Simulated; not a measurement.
# AlGa2: one candidate of a structure search, part 3 of 3

The task: take a trial cell of AlGa2 to zero force and stress.

DFT PBE, scalar-relativistic, plane waves, PAW. Earlier steps stand in the parts before.

## 4. Full relaxation

The end of the coarse run is made exact in the group found at a tolerance of 0.06 Å and reduced to its primitive cell.

Contents of input.yaml:

```yaml
crystal:
  lattice:
    - [4.6782357479, 0.0, 0.0]
    - [-2.339117874, 4.0514710026, 0.0]
    - [0.0, 0.0, 2.8726581845]
  atoms:
    - { symbol: Al, position: [0.0, 0.0, 0.0] }
    - { symbol: Ga, position: [0.3333333333, 0.6666666667, 0.5] }
    - { symbol: Ga, position: [0.6666666667, 0.3333333333, 0.5] }
basis:
  ecutwfc: 420
kpoints:
  mp_grid: { grid: [12, 12, 16] }
hamiltonian:
  xc: pbe
scf:
  occupations: { method: gaussian, width: 0.1 }
output:
  forces: true
  stress: true
  eigenvalues: true
relax:
  adjacent_minimum: "off"
  f_tol: 0.01
  max_steps: 80
  cell: { stress_tol: 0.05 }
```

Started as:

```bash
$ dft run input.yaml --threads 1 --pin off --max-ram 2560MiB --backend cpu --events-out ev --progress --plain --runs-dir out
```

Output:

```text
Warning: RAYON_NUM_THREADS=1 ignored (pool sized by the plan → 1); use --threads N
Engine: dft, x86_64-unknown-linux-gnu
Pseudopotentials: kind: paw
Pseudopotential: Al, paw, valence charge 3, recommended cutoff 420 eV (normal), Al.paw
Pseudopotential: Ga, paw, valence charge 13, recommended cutoff 420 eV (normal), Ga.paw
Functional definition: PBE
  parameter kappa = 0.804
  parameter beta = 0.06672455060314922
  exchange = pbe_x(kappa = kappa, mu = beta*pi^2/3)
  correlation = pbe_c(beta = beta)
Crystal: 3 atoms, lattice volume = 54.448 Å³
Basis set: ecut = 420 eV, 1071 PW (Γ), exchange–correlation on 64×64×40 points (8 copies of the dense FFT grid, shifted against one another)
Bands: 19, of which v1, the nominal top of the filled ones, is band 15 counted from 1 (14 counted from 0)
Symmetry: 24 space group operations
Space group: P6/mmm (ITA 191), of the structure as read, at distance tolerance 3.8e-5 Å
k-points: 171 of 2304
Non-local potential: Al, projectors of the file, l = 0: 2, l = 1: 2, l = 2: 1
Non-local potential: Ga, projectors of the file, l = 0: 2, l = 1: 2, l = 2: 3, l = 3: 1
PAW form: soft (Blöchl's): semilocal exchange-correlation on the pseudo side does not see the compensation charge
PAW one-centre angular grid: Al, 110 points (default); XC on 64 Gauss nodes
PAW one-centre angular grid: Ga, 590 points (default); XC on 64 Gauss nodes
Initial density: superposition of atomic densities (neutral atoms: chi_scale 0, normalization atom), corrected by the library's trained network
Initial wavefunctions: pseudopotential atomic-orbital guess
Functional: x = pbe(κ = 0.804, μ = 0.2195149727645171), c = pbe(β = 0.06672455060314922)
SCF iter   1: F=—  HF=-8103.285264 eV  |F-HF|=—  |Δ(HF+E_count)|=         —  Δρ=1.86e-3  dr2=1.94e-3  ethr=1.77e-3  ⟨swp⟩=5.3  Hψ=15042  notcnv=0
preconditioner: auto → none  [metal: Δε(μ)=0.035 eV  Ē_g=15.123 eV  σ=0.100 eV  W_gap=0.20  n_scr=8 (ndim 8)  ℏωp=27.1 eV  f_vac=0.000  D(μ)=1.44/eV (n_scr^D=8)  sad-step TF]
SCF iter   2: F=—  HF=-8103.284371 eV  |F-HF|=—  |Δ(HF+E_count)|=   8.94e-4  Δρ=1.14e-3  dr2=6.95e-4  ethr=6.70e-6  ⟨swp⟩=2.0  Hψ=6360  notcnv=0
SCF iter   3: F=—  HF=-8103.284224 eV  |F-HF|=—  |Δ(HF+E_count)|=   1.46e-4  Δρ=4.31e-4  dr2=9.02e-5  ethr=2.40e-6  ⟨swp⟩=2.0  Hψ=4934  notcnv=0
SCF iter   4: F=—  HF=-8103.284231 eV  |F-HF|=—  |Δ(HF+E_count)|=   7.28e-6  Δρ=1.12e-4  dr2=1.07e-5  ethr=3.11e-7  ⟨swp⟩=2.1  Hψ=3959  notcnv=0
SCF iter   5: F=—  HF=-8103.284227 eV  |F-HF|=—  |Δ(HF+E_count)|=   4.45e-6  Δρ=4.08e-5  dr2=6.27e-7  ethr=3.68e-8  ⟨swp⟩=2.0  Hψ=5651  notcnv=0
SCF iter   6: F=—  HF=-8103.284227 eV  |F-HF|=—  |Δ(HF+E_count)|=   2.64e-7  Δρ=1.82e-5  dr2=8.54e-8  ethr=3.45e-10  ⟨swp⟩=6.4  Hψ=15470  notcnv=0
SCF iter   7: F=-8103.284227 eV  HF=-8103.284227 eV  |F-HF|=3.94e-8  |Δ(HF+E_count)|=   4.70e-8  Δρ=8.70e-6  dr2=2.04e-8  ethr=2.95e-10  ⟨swp⟩=3.9  Hψ=10752  notcnv=0
SCF 1 converged in 7 iterations: F = -8103.284227 eV  dr2 = 2.04e-8
relax step   1: F+E_penalty+E_count = -8103.28422668 eV  Δ(F+E_penalty+E_count) = +0.000e0 eV  max|allowed force component| = 6.939e-18 eV/Å  Δτ_max = 0.0000 Å  P = +0.160 GPa  Ω = 54.448 Å³  (7 SCF iters, dr2 threshold 1.00e-7 eV, accepted)
Crystal: 3 atoms, lattice volume = 54.527 Å³
Initial density: handed on by an earlier stage of this run
Initial wavefunctions: those handed on with the density
iter 1 solved again at ethr=1.02e-6 eV; its pass at ethr=3.10e-3 eV (dr2=2.96e-4 eV) is discarded
SCF iter   1: F=—  HF=-8103.288038 eV  |F-HF|=—  |Δ(HF+E_count)|=         —  Δρ=6.25e-4  dr2=2.90e-4  ethr=1.02e-6  ⟨swp⟩=2.1  Hψ=19901  notcnv=0
preconditioner: auto → none  [metal: Δε(μ)=0.017 eV  Ē_g=15.098 eV  σ=0.100 eV  W_gap=0.09  n_scr=8 (ndim 8)  ℏωp=27.1 eV  f_vac=0.000  D(μ)=1.42/eV (n_scr^D=6)]
SCF iter   2: F=—  HF=-8103.287969 eV  |F-HF|=—  |Δ(HF+E_count)|=   6.89e-5  Δρ=2.53e-4  dr2=4.06e-5  ethr=9.99e-7  ⟨swp⟩=1.8  Hψ=3514  notcnv=0
SCF iter   3: F=—  HF=-8103.287962 eV  |F-HF|=—  |Δ(HF+E_count)|=   6.89e-6  Δρ=7.28e-5  dr2=5.42e-6  ethr=1.40e-7  ⟨swp⟩=2.4  Hψ=4526  notcnv=0
SCF iter   4: F=-8103.287961 eV  HF=-8103.287961 eV  |F-HF|=1.13e-7  |Δ(HF+E_count)|=   1.52e-6  Δρ=1.46e-5  dr2=7.91e-8  ethr=1.03e-9  ⟨swp⟩=3.3  Hψ=14404  notcnv=0
SCF 2 converged in 4 iterations: F = -8103.287961 eV  dr2 = 7.91e-8
relax step   2: F+E_penalty+E_count = -8103.28796054 eV  Δ(F+E_penalty+E_count) = -3.734e-3 eV  max|allowed force component| = 1.041e-17 eV/Å  Δτ_max = 0.0000 Å  P = +0.052 GPa  Ω = 54.527 Å³  energy of the carried Pulay correction = -1.686e-5 eV  (4 SCF iters, dr2 threshold 3.00e-7 eV, accepted)
Crystal: 3 atoms, lattice volume = 54.204 Å³
Basis set: ecut = 420 eV, 1035 PW (Γ), exchange–correlation on 64×64×40 points (8 copies of the dense FFT grid, shifted against one another)
iter 1 solved again at ethr=1.42e-5 eV; its pass at ethr=3.10e-3 eV (dr2=4.13e-3 eV) is discarded
SCF iter   1: F=—  HF=-8103.295826 eV  |F-HF|=—  |Δ(HF+E_count)|=         —  Δρ=2.49e-3  dr2=4.33e-3  ethr=1.42e-5  ⟨swp⟩=2.0  Hψ=22228  notcnv=0
preconditioner: auto → none  [metal: Δε(μ)=0.027 eV  Ē_g=15.128 eV  σ=0.100 eV  W_gap=0.15  n_scr=8 (ndim 8)  ℏωp=27.2 eV  f_vac=0.000  D(μ)=1.25/eV (n_scr^D=6)]
SCF iter   2: F=—  HF=-8103.294771 eV  |F-HF|=—  |Δ(HF+E_count)|=   1.06e-3  Δρ=1.03e-3  dr2=6.80e-4  ethr=1.42e-5  ⟨swp⟩=1.5  Hψ=3400  notcnv=0
SCF iter   3: F=—  HF=-8103.294655 eV  |F-HF|=—  |Δ(HF+E_count)|=   1.16e-4  Δρ=2.34e-4  dr2=7.77e-5  ethr=2.34e-6  ⟨swp⟩=2.0  Hψ=4021  notcnv=0
SCF iter   4: F=—  HF=-8103.294617 eV  |F-HF|=—  |Δ(HF+E_count)|=   3.77e-5  Δρ=6.16e-5  dr2=1.69e-6  ethr=2.68e-7  ⟨swp⟩=3.0  Hψ=5803  notcnv=0
SCF iter   5: F=-8103.294617 eV  HF=-8103.294617 eV  |F-HF|=7.18e-8  |Δ(HF+E_count)|=   2.87e-7  Δρ=2.32e-5  dr2=1.33e-7  ethr=1.03e-9  ⟨swp⟩=7.1  Hψ=18784  notcnv=0
SCF 3 converged in 5 iterations: F = -8103.294617 eV  dr2 = 1.33e-7
relax step   3: F+E_penalty+E_count = -8103.29461698 eV  Δ(F+E_penalty+E_count) = -6.656e-3 eV  max|allowed force component| = 1.619e-17 eV/Å  Δτ_max = 0.0000 Å  P = +0.409 GPa  Ω = 54.204 Å³  energy of the carried Pulay correction = +1.133e-4 eV  (5 SCF iters, dr2 threshold 3.00e-7 eV, accepted)
Crystal: 3 atoms, lattice volume = 54.854 Å³
Basis set: ecut = 420 eV, 1047 PW (Γ), exchange–correlation on 64×64×40 points (8 copies of the dense FFT grid, shifted against one another)
iter 1 solved again at ethr=9.35e-7 eV; its pass at ethr=3.10e-3 eV (dr2=2.71e-4 eV) is discarded
SCF iter   1: F=—  HF=-8103.294757 eV  |F-HF|=—  |Δ(HF+E_count)|=         —  Δρ=6.78e-4  dr2=3.12e-4  ethr=9.35e-7  ⟨swp⟩=2.3  Hψ=21117  notcnv=0
preconditioner: auto → none  [metal: Δε(μ)=0.016 eV  Ē_g=15.096 eV  σ=0.100 eV  W_gap=0.09  n_scr=8 (ndim 8)  ℏωp=27.0 eV  f_vac=0.000  D(μ)=1.23/eV (n_scr^D=6)]
SCF iter   2: F=—  HF=-8103.294670 eV  |F-HF|=—  |Δ(HF+E_count)|=   8.75e-5  Δρ=2.97e-4  dr2=5.17e-5  ethr=9.35e-7  ⟨swp⟩=2.8  Hψ=5802  notcnv=0
SCF iter   3: F=—  HF=-8103.294648 eV  |F-HF|=—  |Δ(HF+E_count)|=   2.15e-5  Δρ=1.07e-4  dr2=1.25e-5  ethr=1.78e-7  ⟨swp⟩=2.0  Hψ=5740  notcnv=0
SCF iter   4: F=-8103.294643 eV  HF=-8103.294643 eV  |F-HF|=1.51e-8  |Δ(HF+E_count)|=   5.63e-6  Δρ=2.05e-5  dr2=8.45e-8  ethr=1.03e-9  ⟨swp⟩=5.1  Hψ=19823  notcnv=0
SCF 4 converged in 4 iterations: F = -8103.294643 eV  dr2 = 8.45e-8
relax step   4: F+E_penalty+E_count = -8103.29464268 eV  Δ(F+E_penalty+E_count) = -2.570e-5 eV  max|allowed force component| = 6.168e-18 eV/Å  Δτ_max = 0.0000 Å  P = -0.244 GPa  Ω = 54.854 Å³  energy of the carried Pulay correction = -9.649e-5 eV  (4 SCF iters, dr2 threshold 3.00e-7 eV, accepted)
Crystal: 3 atoms, lattice volume = 54.632 Å³
iter 1 solved again at ethr=5.84e-7 eV; its pass at ethr=3.10e-3 eV (dr2=1.69e-4 eV) is discarded
SCF iter   1: F=—  HF=-8103.295092 eV  |F-HF|=—  |Δ(HF+E_count)|=         —  Δρ=5.03e-4  dr2=1.75e-4  ethr=5.84e-7  ⟨swp⟩=3.0  Hψ=21074  notcnv=0
preconditioner: auto → none  [metal: Δε(μ)=0.018 eV  Ē_g=15.101 eV  σ=0.100 eV  W_gap=0.10  n_scr=8 (ndim 8)  ℏωp=27.1 eV  f_vac=0.000  D(μ)=1.26/eV (n_scr^D=6)]
SCF iter   2: F=—  HF=-8103.295035 eV  |F-HF|=—  |Δ(HF+E_count)|=   5.62e-5  Δρ=2.06e-4  dr2=2.78e-5  ethr=5.84e-7  ⟨swp⟩=1.6  Hψ=3515  notcnv=0
SCF iter   3: F=—  HF=-8103.295031 eV  |F-HF|=—  |Δ(HF+E_count)|=   4.81e-6  Δρ=7.70e-5  dr2=6.25e-6  ethr=9.59e-8  ⟨swp⟩=2.0  Hψ=5737  notcnv=0
SCF iter   4: F=-8103.295028 eV  HF=-8103.295028 eV  |F-HF|=5.44e-9  |Δ(HF+E_count)|=   3.07e-6  Δρ=1.16e-5  dr2=3.54e-8  ethr=1.03e-9  ⟨swp⟩=4.4  Hψ=17700  notcnv=0
SCF 5 converged in 4 iterations: F = -8103.295028 eV  dr2 = 3.54e-8
relax step   5: F+E_penalty+E_count = -8103.29502761 eV  Δ(F+E_penalty+E_count) = -3.849e-4 eV  max|allowed force component| = 1.156e-17 eV/Å  Δτ_max = 0.0000 Å  P = -0.017 GPa  Ω = 54.632 Å³  energy of the carried Pulay correction = -2.200e-5 eV  (4 SCF iters, dr2 threshold 3.00e-7 eV, accepted)
Crystal: 3 atoms, lattice volume = 54.554 Å³
iter 1 solved again at ethr=1.13e-7 eV; its pass at ethr=3.10e-3 eV (dr2=3.28e-5 eV) is discarded
SCF iter   1: F=—  HF=-8103.295141 eV  |F-HF|=—  |Δ(HF+E_count)|=         —  Δρ=2.17e-4  dr2=3.23e-5  ethr=1.13e-7  ⟨swp⟩=3.0  Hψ=20745  notcnv=0
preconditioner: auto → none  [metal: Δε(μ)=0.014 eV  Ē_g=15.109 eV  σ=0.100 eV  W_gap=0.08  n_scr=8 (ndim 8)  ℏωp=27.1 eV  f_vac=0.000  D(μ)=1.23/eV (n_scr^D=6)]
SCF iter   2: F=—  HF=-8103.295123 eV  |F-HF|=—  |Δ(HF+E_count)|=   1.84e-5  Δρ=8.80e-5  dr2=4.74e-6  ethr=1.11e-7  ⟨swp⟩=1.0  Hψ=3252  notcnv=0
SCF iter   3: F=—  HF=-8103.295122 eV  |F-HF|=—  |Δ(HF+E_count)|=   1.08e-6  Δρ=1.40e-5  dr2=2.60e-7  ethr=1.63e-8  ⟨swp⟩=2.6  Hψ=5202  notcnv=0
SCF iter   4: F=-8103.295122 eV  HF=-8103.295122 eV  |F-HF|=8.61e-10  |Δ(HF+E_count)|=   1.05e-7  Δρ=5.00e-6  dr2=5.03e-9  ethr=1.81e-10  ⟨swp⟩=5.9  Hψ=16029  notcnv=0
SCF 6 converged in 4 iterations: F = -8103.295122 eV  dr2 = 5.03e-9
relax step   6: F+E_penalty+E_count = -8103.29512176 eV  Δ(F+E_penalty+E_count) = -9.415e-5 eV  max|allowed force component| = 1.696e-17 eV/Å  Δτ_max = 0.0000 Å  P = +0.050 GPa  Ω = 54.554 Å³  energy of the carried Pulay correction = +1.244e-7 eV  (4 SCF iters, dr2 threshold 5.26e-8 eV, accepted)
Crystal: 3 atoms, lattice volume = 54.607 Å³
iter 1 solved again at ethr=1.04e-8 eV; its pass at ethr=3.10e-3 eV (dr2=3.00e-6 eV) is discarded
SCF iter   1: F=—  HF=-8103.295130 eV  |F-HF|=—  |Δ(HF+E_count)|=         —  Δρ=4.95e-5  dr2=1.63e-6  ethr=1.04e-8  ⟨swp⟩=3.2  Hψ=20893  notcnv=0
preconditioner: auto → none  [metal: Δε(μ)=0.016 eV  Ē_g=15.106 eV  σ=0.100 eV  W_gap=0.09  n_scr=8 (ndim 8)  ℏωp=27.1 eV  f_vac=0.000  D(μ)=1.24/eV (n_scr^D=6)]
SCF iter   2: F=—  HF=-8103.295119 eV  |F-HF|=—  |Δ(HF+E_count)|=   1.10e-5  Δρ=2.13e-5  dr2=2.30e-7  ethr=5.62e-9  ⟨swp⟩=2.1  Hψ=5724  notcnv=0
SCF iter   3: F=—  HF=-8103.295119 eV  |F-HF|=—  |Δ(HF+E_count)|=   6.07e-8  Δρ=6.29e-6  dr2=2.18e-8  ethr=7.94e-10  ⟨swp⟩=2.1  Hψ=5381  notcnv=0
SCF iter   4: F=-8103.295119 eV  HF=-8103.295119 eV  |F-HF|=1.61e-10  |Δ(HF+E_count)|=   1.82e-8  Δρ=1.68e-6  dr2=7.75e-10  ethr=4.14e-11  ⟨swp⟩=5.0  Hψ=13838  notcnv=0
SCF 7 converged in 4 iterations: F = -8103.295119 eV  dr2 = 7.75e-10
relax step   7: F+E_penalty+E_count = -8103.29511915 eV  Δ(F+E_penalty+E_count) = +2.608e-6 eV  max|allowed force component| = 1.311e-17 eV/Å  Δτ_max = 0.0000 Å  P = +0.000 GPa  Ω = 54.607 Å³  energy of the carried Pulay correction = -1.593e-5 eV  (4 SCF iters, dr2 threshold 1.20e-8 eV, accepted)
Initial wavefunctions: pseudopotential atomic-orbital guess (no wavefunctions were taken with the density)
iter 1 solved again at ethr=1.76e-7 eV; its pass at ethr=3.10e-3 eV (dr2=5.11e-5 eV) is discarded
SCF iter   1: F=—  HF=-8103.294977 eV  |F-HF|=—  |Δ(HF+E_count)|=         —  Δρ=3.46e-4  dr2=1.43e-6  ethr=1.76e-7  ⟨swp⟩=2.5  Hψ=22194  notcnv=0
SCF iter   2: F=—  HF=-8103.295145 eV  |F-HF|=—  |Δ(HF+E_count)|=   1.68e-4  Δρ=1.73e-4  dr2=3.54e-7  ethr=4.92e-9  ⟨swp⟩=1.0  Hψ=3253  notcnv=0
SCF iter   3: F=—  HF=-8103.295203 eV  |F-HF|=—  |Δ(HF+E_count)|=   5.75e-5  Δρ=1.74e-6  dr2=8.22e-10  ethr=1.22e-9  ⟨swp⟩=1.0  Hψ=3249  notcnv=0
SCF iter   4: F=—  HF=-8103.295203 eV  |F-HF|=—  |Δ(HF+E_count)|=   3.53e-9  Δρ=5.52e-7  dr2=8.29e-11  ethr=1.00e-12  ⟨swp⟩=6.2  Hψ=16251  notcnv=0
SCF iter   5: F=-8103.295203 eV  HF=-8103.295203 eV  |F-HF|=1.82e-11  |Δ(HF+E_count)|=  9.55e-11  Δρ=1.69e-7  dr2=4.98e-12  ethr=1.00e-12  ⟨swp⟩=5.2  Hψ=13887  notcnv=0
SCF 8 converged in 5 iterations: F = -8103.295203 eV  dr2 = 4.98e-12
relax step   8: F+E_penalty+E_count = -8103.29520289 eV  Δ(F+E_penalty+E_count) = -8.373e-5 eV  max|allowed force component| = 1.542e-17 eV/Å  Δτ_max = 0.0000 Å  P = -0.000 GPa  Ω = 54.607 Å³  stress off target by 7.73e-3 GPa  SCF on the basis re-selected at this cell (its energy is not comparable with the rows above)  (5 SCF iters)
basis re-selected at this cell: Δ(F+E_penalty+E_count) = -8.373e-5 eV, ΔP = -0.001 GPa vs the last step (what re-selecting the basis moved, of the pressure what is left beyond the Pulay correction that the steps carried, after the strain that the cell walked since its last selection, with what the two solves' SCF thresholds leave and, on support functions, any second-order correction that the steps lacked; it is no measure of the basis error at this ecutwfc). This SCF's stress stands 7.73e-3 GPa from its target on what of the cell is left free (relax.cell.stress_tol is 5.00e-2 GPa) and its largest allowed force component is 1.54e-17 eV/Å (relax.f_tol is 1.00e-2 eV/Å): within both
SCF converged after 5 iterations
Free energy (F): -8103.295203 eV
Harris-Foulkes:  -8103.295203 eV  (|F-HF|=1.82e-11)
Internal energy: -8103.289018 eV  (E = F + TS)
E sigma→0 (E₀):  -8103.292110 eV
Entropy (-TS):   -0.006185 eV (-2.062 meV/atom)
Fermi energy:    9.160372 eV
--- Per-component energies (eV) ---
  E_band       = -71.072133
  E_kinetic    = 251.128435
  E_local      = -4086.314889  (includes V_loc(G=0)·N_el)
  E_nonlocal   = 855.266743
  E_hartree    = 1934.684614
  E_xc         = -178.150281
  E_vxc        = -144.860295  (∫ρ·V_xc dr)
  E_paw        = -4438.723110  (= ΣΔE_a)
  E_vpaw       = -815.661134  (= ΣTr[D̂ρ^β])
  E_aug_tail   = -0.000184  (compensation charges beyond the density's cutoff)
  E_ewald      = -2441.180347
  E_smearing   = -0.006185  (= −TS)
  E_closure    = -0.000000  (closes the sum)
  Σ components = -8103.295203   (vs F -8103.295203, Δ=0.00e0)
--- Forces (eV/Å), atoms counted from 1 ---
  atom   1  Al    -0.00000000    -0.00000000     0.00000000
  atom   2  Ga    -0.00000000     0.00000000     0.00000000
  atom   3  Ga     0.00000000    -0.00000000     0.00000000
  max |Σ_I F_I| component: 2.31e-18 eV/Å
--- Stress (GPa, compression-positive) ---
        0.003302      -0.000000       0.000000
        0.000000       0.003302       0.000000
        0.000000       0.000000      -0.007734
  P = ⅓ Tr σ = -0.0004 GPa (-0.004 kbar)
--- Band table (eV; the first three rows and the last of 171) ---
  k-point 0: bands = ["-5.9460", "-5.8109", "-5.7402", "-5.7402", "-5.6626", "-5.6626", "-5.6223", "-5.6223", "-5.5372", "-5.5372", "-1.9590", "5.9697", "6.7706", "7.1973", "7.1973", "7.6034", "7.6034", "16.4740", "18.6878"]
  k-point 1: bands = ["-5.9337", "-5.7956", "-5.7396", "-5.7396", "-5.6616", "-5.6616", "-5.6297", "-5.6297", "-5.5423", "-5.5423", "-1.8825", "6.0384", "6.8416", "7.2772", "7.2772", "7.6765", "7.6765", "15.1085", "20.0311"]
  k-point 2: bands = ["-5.8990", "-5.7519", "-5.7379", "-5.7379", "-5.6588", "-5.6588", "-5.6504", "-5.6504", "-5.5569", "-5.5569", "-1.6524", "6.2456", "7.0543", "7.5151", "7.5151", "7.8955", "7.8955", "13.1104", "20.0697"]
  k-point 170: bands = ["-5.8533", "-5.8385", "-5.7532", "-5.7532", "-5.7177", "-5.7177", "-5.6508", "-5.4913", "-5.4649", "-5.4649", "5.0930", "5.0930", "5.7430", "6.5036", "6.5036", "7.2859", "13.2772", "14.4852", "14.4852"]
--- Relaxed structure (7 steps of the walk, 7 accepted, 1 SCFs on fresh bases) ---
  F+E_penalty+E_count = -8103.29520289 eV   max|allowed force component| = 1.542e-17 eV/Å   (the final SCF, on the basis selected at the relaxed cell)
  cell:  # Å, volume = 54.6070 Å³
    - [4.767513729613098, 2.9418499404811807e-11, 0.0]
    - [-2.383756864832026, 4.128788002721329, 0.0]
    - [0.0, 0.0, 2.7741757867553942]
  atoms:
    - { symbol: Al, position: [1.9220036726283801e-34, -1.3798807002764633e-34, 0.0] }
    - { symbol: Ga, position: [0.33333333333333337, 0.6666666666666667, 0.49999999999999994] }
    - { symbol: Ga, position: [0.6666666666666667, 0.33333333333333337, 0.49999999999999994] }
```

Wall time 67 s (1 thread of AMD EPYC 7R43 (Zen 3), shared host); peak memory 0.5 GiB.

Step by step:

```csv
step,energy from step 1 (eV/cell),largest force component (eV/Å),pressure (GPa),volume (Å³)
1,0.0000,0.0000,0.16,54.45
2,-0.0037,0.0000,0.05,54.53
3,-0.0104,0.0000,0.41,54.20
4,-0.0104,0.0000,-0.24,54.85
5,-0.0108,0.0000,-0.02,54.63
6,-0.0109,0.0000,0.05,54.55
7,-0.0109,0.0000,0.00,54.61
8,-0.0110,0.0000,0.00,54.61
```

Step 1 is the start. Step 8 repeats the geometry before it on a plane-wave basis chosen anew for that cell, so its energy need not be comparable with the rows above.

|  | before | after | change |
| --- | --- | --- | --- |
| a (Å) | 4.678 | 4.768 | +1.9 % |
| b (Å) | 4.678 | 4.768 | +1.9 % |
| c (Å) | 2.873 | 2.774 | -3.4 % |
| volume (Å³/atom) | 18.15 | 18.20 | +0.3 % |
| shortest distance (Å) | 2.701 | 2.753 | +1.9 % |
| space group (0.01 Å) | P6/mmm | P6/mmm | same |

The run keeps the 24 symmetry operations of the start, so it could not have lowered the symmetry.

## 5. Changing settings: basis.precision f64, eigensolver.kind davidson

input.yaml: that of step 4 with these lines changed.

```diff
@@ -11,2 +11,3 @@
   ecutwfc: 420
+  precision: f64
 kpoints:
@@ -17,6 +18,7 @@
   occupations: { method: gaussian, width: 0.1 }
+  eigensolver: { kind: davidson }
 output:
   forces: true
+  eigenvalues: true
   stress: true
-  eigenvalues: true
 relax:
```

Started as:

```bash
$ dft run input.yaml --threads 1 --pin off --max-ram 2560MiB --backend cpu --events-out ev --progress --plain --runs-dir out
```

Output, cut to the lines that bear on the results:

```text
Warning: RAYON_NUM_THREADS=1 ignored (pool sized by the plan → 1); use --threads N
[...]
[... 4 set-up lines as earlier in the session ...]
[...]
Crystal: 3 atoms, lattice volume = 54.448 Å³
[...]
  F+E_penalty+E_count = -8103.29520289 eV   max|allowed force component| = 2.698e-17 eV/Å   (the final SCF, on the basis selected at the relaxed cell)
  cell:  # Å, volume = 54.6070 Å³
    - [4.767516202260752, 2.941851555472754e-11, 0.0]
    - [-2.383758101155853, 4.128790144097012, 0.0]
    - [0.0, 0.0, 2.774172874631556]
  atoms:
    - { symbol: Al, position: [2.0951612642953005e-34, 1.6745083378039457e-34, 0.0] }
    - { symbol: Ga, position: [0.33333333333333326, 0.6666666666666666, 0.5] }
    - { symbol: Ga, position: [0.6666666666666666, 0.33333333333333337, 0.5] }
```

It took 80 s on 1 thread of AMD EPYC 7R43 (Zen 3), shared host; peak memory 0.46 GiB.

```
    run     ending  energy change  pressure (GPa)  gap (eV)  force (eV/Å)  cycles  time
 step 4  converged              0             0.0      0.00          0.00       -  67 s
variant  converged   0.0 meV/atom             0.0      0.00          0.00       -  80 s
```

The changed arithmetic precision and solver doesn't alter the result here (within 0.5 meV/atom).

## 6. Results

The summary covers parts 1 to 3. Changes of volume or cell count from the first structure of part 1.

| quantity | value |
| --- | --- |
| symmetry at the end (tolerance 0.05 Å) | space group P6/mmm (No. 191) |
| conventional cell | a = 4.768 Å, b = 4.768 Å, c = 2.774 Å, α = 90.00°, β = 90.00°, γ = 120.00° |
| volume | 18.20 Å³/atom |
| energy over the elements | +0.08 eV/atom |
| gap on the mesh | none (metal) |

In words: The space group P6/mmm (No. 191) is kept, and the volume per atom grows by 6.5 % from the first guess. With a positive formation energy it can't be a ground state. No finished test with a distortion of lower symmetry is shown, so the end may be a saddle point.
